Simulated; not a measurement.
# SbPb: a line through a two-coordinate scan, part 2 of 2

Aim: follow the energy of SbPb (Fm-3m, No. 225; 2 atoms in the cell) along one coordinate, volume per atom, with the other held at c/a of the conventional cell = 0.948.

DFT LDA, scalar-relativistic, plane waves, PAW. Earlier steps stand in the parts before.

### 7 Changing settings: ecutwfc 36.7 Ry, scf.algorithm density_mixing

The input, input.yaml:

```yaml
crystal:
  lattice:
    - [0.0, 3.1849559761, 3.0193382653]
    - [3.1849559761, 0.0, 3.0193382653]
    - [3.1849559761, 3.1849559761, 0.0]
  atoms:
    - { symbol: Sb, position: [0.5, 0.5, 0.5] }
    - { symbol: Pb, position: [0.0, 0.0, 0.0] }
basis:
  ecutwfc: "36.7 Ry"
kpoints:
  mp_grid: { grid: [14, 14, 14] }
hamiltonian:
  xc: lda
scf:
  occupations: { method: gaussian, width: 0.15 }
  algorithm: density_mixing
output:
  forces: true
  eigenvalues: true
  stress: true
```

On the command line:

```sh
$ dft run input.yaml --threads 1 --pin off --max-ram 2048MiB --backend cpu --events-out ev --progress --plain --runs-dir out
```

Standard output:

```text
Warning: RAYON_NUM_THREADS=1 ignored (pool sized by the plan → 1); use --threads N
Engine: dft, x86_64-unknown-linux-gnu
Pseudopotentials: kind: paw
Pseudopotential: Sb, paw, valence charge 15, recommended cutoff 420 eV (normal), Sb.paw
Pseudopotential: Pb, paw, valence charge 14, recommended cutoff 420 eV (normal), Pb.paw
Functional definition: SPW92
  exchange = slater_x
  correlation = pw_c
Crystal: 2 atoms, lattice volume = 61.256 Å³
Basis set: ecut = 499.3289376138798 eV, 1543 PW (Γ)
Bands: 19, of which v1, the nominal top of the filled ones, is band 15 counted from 1 (14 counted from 0)
Symmetry: 16 space group operations
Space group: I4/mmm (ITA 139), of the structure as read, at distance tolerance 3.9e-5 Å
k-points: 244 of 2744
Non-local potential: Sb, projectors of the file, l = 0: 2, l = 1: 2, l = 2: 2, l = 3: 2
Non-local potential: Pb, projectors of the file, l = 0: 2, l = 1: 2, l = 2: 2, l = 3: 2
PAW form: soft (Blöchl's): semilocal exchange-correlation on the pseudo side does not see the compensation charge
PAW frozen core: Sb, regenerated for the run's functional, and the local potential with it (the file was generated under x = pbe(κ = 0.804, μ = 0.2195149727645171), c = pbe(β = 0.06672455060314922))
PAW frozen core: Pb, regenerated for the run's functional, and the local potential with it (the file was generated under x = pbe(κ = 0.804, μ = 0.2195149727645171), c = pbe(β = 0.06672455060314922))
PAW one-centre angular grid: Sb, 590 points (default); XC on 64 Gauss nodes
PAW one-centre angular grid: Pb, 590 points (default); XC on 64 Gauss nodes
Initial density: superposition of atomic densities (neutral atoms: chi_scale 0, normalization atom), corrected by the library's trained network
Initial wavefunctions: pseudopotential atomic-orbital guess
Functional: x = slater, c = lda
SCF iter   1: F=—  HF=-17938.005794 eV  |F-HF|=—  |Δ(HF+E_count)|=         —  Δρ=5.59e-3  dr2=8.50e-3  ethr=1.77e-3  ⟨swp⟩=6.0  Hψ=23299  notcnv=0
preconditioner: auto → Kerker (q_TF=auto, 2.409 Å⁻¹)  [metal: Δε(μ)=0.018 eV  Ē_g=15.184 eV  σ=0.150 eV  W_gap=0.07  n_scr=14 (ndim 8)  ℏωp=20.7 eV  f_vac=0.001  D(μ)=1.15/eV (n_scr^D=8)]
SCF iter   2: F=—  HF=-17938.001461 eV  |F-HF|=—  |Δ(HF+E_count)|=   4.33e-3  Δρ=3.14e-3  dr2=2.66e-3  ethr=2.93e-5  ⟨swp⟩=2.1  Hψ=7978  notcnv=0
SCF iter   3: F=—  HF=-17938.000598 eV  |F-HF|=—  |Δ(HF+E_count)|=   8.63e-4  Δρ=4.94e-4  dr2=1.03e-4  ethr=9.19e-6  ⟨swp⟩=2.0  Hψ=7140  notcnv=0
SCF iter   4: F=—  HF=-17938.000573 eV  |F-HF|=—  |Δ(HF+E_count)|=   2.50e-5  Δρ=2.69e-4  dr2=2.54e-5  ethr=3.55e-7  ⟨swp⟩=2.0  Hψ=8172  notcnv=0
SCF iter   5: F=—  HF=-17938.000564 eV  |F-HF|=—  |Δ(HF+E_count)|=   8.97e-6  Δρ=1.31e-4  dr2=5.93e-6  ethr=8.76e-8  ⟨swp⟩=2.0  Hψ=6118  notcnv=0
SCF iter   6: F=—  HF=-17938.000562 eV  |F-HF|=—  |Δ(HF+E_count)|=   2.48e-6  Δρ=1.68e-5  dr2=1.13e-7  ethr=2.05e-8  ⟨swp⟩=2.0  Hψ=8116  notcnv=0
SCF iter   7: F=-17938.000562 eV  HF=-17938.000562 eV  |F-HF|=1.27e-9  |Δ(HF+E_count)|=   1.23e-8  Δρ=2.76e-6  dr2=5.09e-9  ethr=3.45e-10  ⟨swp⟩=5.4  Hψ=19605  notcnv=0
SCF 1 converged in 7 iterations: F = -17938.000562 eV  dr2 = 5.09e-9
SCF converged after 7 iterations
Free energy (F): -17938.000562 eV
Harris-Foulkes:  -17938.000562 eV  (|F-HF|=1.27e-9)
Internal energy: -17937.987570 eV  (E = F + TS)
E sigma→0 (E₀):  -17937.994066 eV
Entropy (-TS):   -0.012992 eV (-6.496 meV/atom)
Fermi energy:    9.552361 eV
--- Per-component energies (eV) ---
  E_band       = -219.732555
  E_kinetic    = 498.993665
  E_local      = -2676.944702  (includes V_loc(G=0)·N_el)
  E_nonlocal   = 720.359973
  E_hartree    = 1151.375173
  E_xc         = -357.001656
  E_vxc        = -230.927698  (∫ρ·V_xc dr)
  E_paw        = -14530.390667  (= ΣΔE_a)
  E_vpaw       = -833.967782  (= ΣTr[D̂ρ^β])
  E_aug_tail   = 0.000017  (compensation charges beyond the density's cutoff)
  E_ewald      = -2744.860484
  E_core_change = 0.481110  (= ΣΔE_core)
  E_smearing   = -0.012992  (= −TS)
  E_closure    = -0.000000  (closes the sum)
  Σ components = -17938.000562   (vs F -17938.000562, Δ=0.00e0)
--- Forces (eV/Å), atoms counted from 1 ---
  atom   1  Sb     0.00000000    -0.00000000     0.00000000
  atom   2  Pb     0.00000000     0.00000000     0.00000000
  max |Σ_I F_I| component: 6.94e-29 eV/Å
--- Stress (GPa, compression-positive) ---
       -2.946928       0.000000       0.000000
        0.000000      -2.946928       0.000000
        0.000000      -0.000000       2.720552
  P = ⅓ Tr σ = -1.0578 GPa (-10.578 kbar)
--- Band table (eV; the first three rows and the last of 244) ---
  k-point 0: bands = ["-19.0480", "-19.0215", "-19.0215", "-19.0055", "-18.9936", "-7.1529", "-7.1225", "-7.1190", "-7.1190", "-7.0963", "-2.3278", "5.5495", "8.4178", "9.1193", "9.1193", "13.6708", "13.6708", "15.1970", "15.4349"]
  k-point 1: bands = ["-19.0479", "-19.0214", "-19.0214", "-19.0054", "-18.9935", "-7.1545", "-7.1235", "-7.1185", "-7.1178", "-7.0959", "-2.2716", "5.2751", "8.5273", "9.1221", "9.2054", "13.4063", "13.4393", "14.8596", "15.3268"]
  k-point 2: bands = ["-19.0476", "-19.0211", "-19.0210", "-19.0052", "-18.9933", "-7.1591", "-7.1268", "-7.1171", "-7.1138", "-7.0946", "-2.1034", "4.6099", "8.7233", "9.1352", "9.4402", "12.8230", "12.9041", "14.1841", "15.2167"]
  k-point 243: bands = ["-19.0501", "-19.0164", "-19.0164", "-19.0029", "-18.9952", "-7.2520", "-7.1144", "-7.1022", "-7.0767", "-7.0767", "0.6911", "2.3353", "4.7455", "6.8134", "6.8134", "12.5331", "16.1177", "16.1177", "18.6871"]
```

It took 8.7 s on 1 thread of Intel Xeon 6975P-C (Granite Rapids), shared host; peak memory 0.6 GiB.

| run | ending | energy change | pressure (GPa) | gap (eV) | force (eV/Å) | cycles | time |
| --- | --- | --- | --- | --- | --- | --- | --- |
| step 6 | converged | 0 | -1.1 | 0.00 | 0.00 | 7 | 9.2 s |
| variant | converged | -0.8 meV/atom | -1.1 | 0.00 | 0.00 | 7 | 8.7 s |

Changing the cutoff and solver moves the energy by -0.8 meV/atom. More plane waves (499.329 against 420 eV) lower the energy, so the reference carries about that much basis error.

### 8 Grid point (31.42 Å³, 0.948)

The input, input.yaml:

```yaml
crystal:
  lattice:
    - [0.0, 3.2123119224, 3.0452717025]
    - [3.2123119224, 0.0, 3.0452717025]
    - [3.2123119224, 3.2123119224, 0.0]
  atoms:
    - { symbol: Sb, position: [0.5, 0.5, 0.5] }
    - { symbol: Pb, position: [0.0, 0.0, 0.0] }
basis:
  ecutwfc: 420
kpoints:
  mp_grid: { grid: [14, 14, 14] }
hamiltonian:
  xc: lda
scf:
  occupations: { method: gaussian, width: 0.15 }
output:
  forces: true
  stress: true
  eigenvalues: true
```

On the command line:

```sh
$ dft run input.yaml --threads 1 --pin off --max-ram 2048MiB --backend cpu --events-out ev --progress --plain --runs-dir out
```

Standard output:

```text
[... 32 lines left out ...]
SCF 1 converged in 7 iterations: F = -17937.982476 eV  dr2 = 1.02e-8
SCF converged after 7 iterations
Free energy (F): -17937.982476 eV
Harris-Foulkes:  -17937.982476 eV  (|F-HF|=6.53e-9)
Internal energy: -17937.968803 eV  (E = F + TS)
E sigma→0 (E₀):  -17937.975640 eV
Entropy (-TS):   -0.013673 eV (-6.837 meV/atom)
Fermi energy:    9.171315 eV
--- Per-component energies (eV) ---
  E_band       = -229.538061
  E_kinetic    = 498.159130
  E_local      = -2713.235817  (includes V_loc(G=0)·N_el)
  E_nonlocal   = 720.261537
  E_hartree    = 1164.691981
  E_xc         = -356.638088
  E_vxc        = -230.449949  (∫ρ·V_xc dr)
  E_paw        = -14530.203361  (= ΣΔE_a)
  E_vpaw       = -833.662995  (= ΣTr[D̂ρ^β])
  E_aug_tail   = 0.000044  (compensation charges beyond the density's cutoff)
  E_ewald      = -2721.485339
  E_core_change = 0.481110  (= ΣΔE_core)
  E_smearing   = -0.013673  (= −TS)
  E_closure    = -0.000000  (closes the sum)
  Σ components = -17937.982476   (vs F -17937.982476, Δ=0.00e0)
--- Forces (eV/Å), atoms counted from 1 ---
  atom   1  Sb     0.00000000     0.00000000    -0.00000000
  atom   2  Pb     0.00000000     0.00000000     0.00000000
  max |Σ_I F_I| component: 1.29e-28 eV/Å
--- Stress (GPa, compression-positive) ---
       -3.912699       0.000000      -0.000000
        0.000000      -3.912699      -0.000000
       -0.000000      -0.000000       1.141847
  P = ⅓ Tr σ = -2.2279 GPa (-22.279 kbar)
--- Band table (eV; the first three rows and the last of 244) ---
  k-point 0: bands = ["-19.3958", "-19.3714", "-19.3714", "-19.3555", "-19.3448", "-7.5014", "-7.4749", "-7.4700", "-7.4700", "-7.4506", "-2.5232", "5.0186", "8.0781", "8.7682", "8.7682", "13.2257", "13.2257", "14.7156", "15.0467"]
  k-point 1: bands = ["-19.3957", "-19.3713", "-19.3713", "-19.3555", "-19.3447", "-7.5028", "-7.4757", "-7.4695", "-7.4689", "-7.4502", "-2.4686", "4.7705", "8.1777", "8.7709", "8.8415", "12.9672", "13.0021", "14.3939", "14.9454"]
  k-point 2: bands = ["-19.3955", "-19.3710", "-19.3709", "-19.3552", "-19.3446", "-7.5069", "-7.4785", "-7.4682", "-7.4654", "-7.4490", "-2.3049", "4.1551", "8.3681", "8.7837", "9.0440", "12.3955", "12.4826", "13.7296", "14.8436"]
  k-point 243: bands = ["-19.3977", "-19.3669", "-19.3669", "-19.3533", "-19.3463", "-7.5895", "-7.4669", "-7.4564", "-7.4316", "-7.4316", "0.3755", "1.9474", "4.5200", "6.5340", "6.5340", "12.2092", "15.5776", "15.5776", "18.0966"]
```

It took 8.2 s on 1 thread of Intel Xeon 6975P-C (Granite Rapids), shared host; peak memory 0.55 GiB.

On the map this point reads 30 meV/atom.

### 9 Grid point (32.22 Å³, 0.948)

Changes to input.yaml since step 8:

```diff
@@ -2,5 +2,5 @@
   lattice:
-    - [0.0, 3.2123119224, 3.0452717025]
-    - [3.2123119224, 0.0, 3.0452717025]
-    - [3.2123119224, 3.2123119224, 0.0]
+    - [0.0, 3.2391762029, 3.0707390404]
+    - [3.2391762029, 0.0, 3.0707390404]
+    - [3.2391762029, 3.2391762029, 0.0]
   atoms:
```

On the command line:

```sh
$ dft run input.yaml --threads 1 --pin off --max-ram 2048MiB --backend cpu --events-out ev --progress --plain --runs-dir out
```

Standard output:

```text
[... 32 lines left out ...]
SCF 1 converged in 7 iterations: F = -17937.955282 eV  dr2 = 6.49e-9
SCF converged after 7 iterations
Free energy (F): -17937.955282 eV
Harris-Foulkes:  -17937.955282 eV  (|F-HF|=1.68e-9)
Internal energy: -17937.940882 eV  (E = F + TS)
E sigma→0 (E₀):  -17937.948082 eV
Entropy (-TS):   -0.014400 eV (-7.200 meV/atom)
Fermi energy:    8.810075 eV
--- Per-component energies (eV) ---
  E_band       = -238.900151
  E_kinetic    = 497.398103
  E_local      = -2748.402292  (includes V_loc(G=0)·N_el)
  E_nonlocal   = 720.160920
  E_hartree    = 1177.646075
  E_xc         = -356.299682
  E_vxc        = -230.005241  (∫ρ·V_xc dr)
  E_paw        = -14530.010604  (= ΣΔE_a)
  E_vpaw       = -833.347234  (= ΣTr[D̂ρ^β])
  E_aug_tail   = 0.000044  (compensation charges beyond the density's cutoff)
  E_ewald      = -2698.914556
  E_core_change = 0.481110  (= ΣΔE_core)
  E_smearing   = -0.014400  (= −TS)
  E_closure    = -0.000000  (closes the sum)
  Σ components = -17937.955282   (vs F -17937.955282, Δ=0.00e0)
--- Forces (eV/Å), atoms counted from 1 ---
  atom   1  Sb     0.00000000    -0.00000000    -0.00000000
  atom   2  Pb    -0.00000000     0.00000000    -0.00000000
  max |Σ_I F_I| component: 4.93e-29 eV/Å
--- Stress (GPa, compression-positive) ---
       -4.727453       0.000000       0.000000
        0.000000      -4.727453       0.000000
        0.000000       0.000000      -0.225947
  P = ⅓ Tr σ = -3.2270 GPa (-32.270 kbar)
--- Band table (eV; the first three rows and the last of 244) ---
  k-point 0: bands = ["-19.7281", "-19.7055", "-19.7055", "-19.6899", "-19.6802", "-7.8352", "-7.8122", "-7.8061", "-7.8061", "-7.7898", "-2.7097", "4.5162", "7.7560", "8.4348", "8.4348", "12.8010", "12.8010", "14.2557", "14.6782"]
  k-point 1: bands = ["-19.7280", "-19.7054", "-19.7054", "-19.6898", "-19.6802", "-7.8365", "-7.8129", "-7.8057", "-7.8052", "-7.7894", "-2.6565", "4.2908", "7.8470", "8.4375", "8.4975", "12.5483", "12.5852", "13.9469", "14.5840"]
  k-point 2: bands = ["-19.7278", "-19.7052", "-19.7051", "-19.6897", "-19.6801", "-7.8401", "-7.8153", "-7.8045", "-7.8021", "-7.7883", "-2.4973", "3.7205", "8.0311", "8.4501", "8.6723", "11.9881", "12.0810", "13.2956", "14.4885"]
  k-point 243: bands = ["-19.7297", "-19.7015", "-19.7015", "-19.6879", "-19.6815", "-7.9136", "-7.8044", "-7.7954", "-7.7713", "-7.7713", "0.0755", "1.5796", "4.3061", "6.2686", "6.2686", "11.9018", "15.0631", "15.0631", "17.5257"]
```

Wall time 7.2 s (1 thread of Intel Xeon 6975P-C (Granite Rapids), shared host); peak memory 0.53 GiB.

Energy on the map's scale: 44 meV/atom.

### 10 Results

This closing draws on all 2 parts.

| volume per atom (Å³) | step | energy (meV/atom) | slope (meV/atom per Å³) | pressure (GPa) |
| --- | --- | --- | --- | --- |
| 27.45 | 3 | 63 | −37.2 | 6.0 |
| 28.24 | 4 | 39 | −23.6 | 3.8 |
| 29.04 | – | 25 | −11.9 | 1.9 |
| 29.83 | 5 | 20 | −1.9 | 0.3 |
| 30.63 | 6 | 22 | 6.6 | −1.1 |
| 31.42 | 8 | 30 | 13.9 | −2.2 |
| 32.22 | 9 | 44 | 20.1 | −3.2 |

Energies count from the relaxed crystal. Rows without a step come from runs not printed here or follow by symmetry. Slopes come from the forces (and the stress, where the cell changes), not from differences of energies.

| run | outcome |
| --- | --- |
| step 7, run with ecutwfc 36.7 Ry, scf.algorithm density_mixing (against step 6) | -0.8 meV/atom |

In words: The lowest point of the line is at 29.83 Å³, 20 meV/atom from the zero. A fit to energies and slopes at the lowest point and its two neighbours puts the minimum at 30.004 Å³, with a curvature of about 11 meV/atom per (Å³)². V·d²E/dV² there is about 54 GPa, a bulk modulus under this line's constraint. The highest point computed, at 27.45 Å³, lies 43 meV/atom above the lowest. This is one cut through a surface in two coordinates; the map's lowest point lies off it. The runs treat Pb, Sb without spin-orbit coupling.
